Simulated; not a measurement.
# SnO2: the cost of one run

Method: DFT PBE, scalar-relativistic, plane waves, PAW.

5 further runs of the same task are left out: 5 set aside as unsound or not needed. Runs told in other sessions of the task aren't counted.

## (1) The starting structure

Symmetry: I-42d, No. 122, tetragonal system. Conventional cell: a = 5.026 Å, b = 5.026 Å, c = 7.372 Å, α = 90.00°, β = 90.00°, γ = 90.00°. Si (site symmetry -4) has 4 O at 1.63 Å in its first shell of neighbours. O (site symmetry 2) has 2 Si at 1.63 Å in its first shell of neighbours.

As a file:

```
CELL_PARAMETERS angstrom
-2.51315 2.51315 3.68587
2.51315 -2.51315 3.68587
2.51315 2.51315 -3.68587
ATOMIC_POSITIONS crystal
Si 0.00000 0.00000 0.00000
Si 0.75000 0.25000 0.50000
O 0.37500 0.21748 0.34248
O 0.96748 0.62500 0.84248
O 0.78252 0.12500 0.15752
O 0.87500 0.03252 0.65752
```

It goes back to an entry of the Materials Project, which need not be the stable form.

It is the result of an earlier relaxation at this level (volume 15.52 Å³/atom; gap on the mesh: 5.74 eV).

## (2) Si → Sn: the starting cell

The start of SnO2: fractional positions of relaxed SiO2, cell scaled by 1.070, a guess from tabulated radii.

## (3) Probe: one point at the start (SnO2)

input.yaml

```yaml
crystal:
  lattice:
    - [-2.6886691053, 2.6886691053, 3.9432950327]
    - [2.6886691053, -2.6886691053, 3.9432950327]
    - [2.6886691053, 2.6886691053, -3.9432950327]
  atoms:
    - { symbol: Sn, position: [0.0, 0.0, 0.0] }
    - { symbol: Sn, position: [0.75, 0.25, 0.5] }
    - { symbol: O, position: [0.375, 0.2174786205, 0.3424786205] }
    - { symbol: O, position: [0.9674786205, 0.625, 0.8424786205] }
    - { symbol: O, position: [0.7825213795, 0.125, 0.1575213795] }
    - { symbol: O, position: [0.875, 0.0325213795, 0.6575213795] }
basis:
  ecutwfc: 420
kpoints:
  mp_grid: { grid: [6, 6, 6] }
hamiltonian:
  xc: pbe
scf:
  occupations: { method: gaussian, width: 0.1 }
output:
  forces: true
  stress: true
  eigenvalues: true
```

Run with:

```bash
dft run input.yaml --threads 1 --pin off --max-ram 2560MiB --backend cpu --events-out ev --progress --plain --runs-dir out
```

**Question.** How long does this run take on 1 thread of Arm Neoverse V1, shared host, and how much memory does it need?

About 10 s, with a peak of 0.36 GiB.
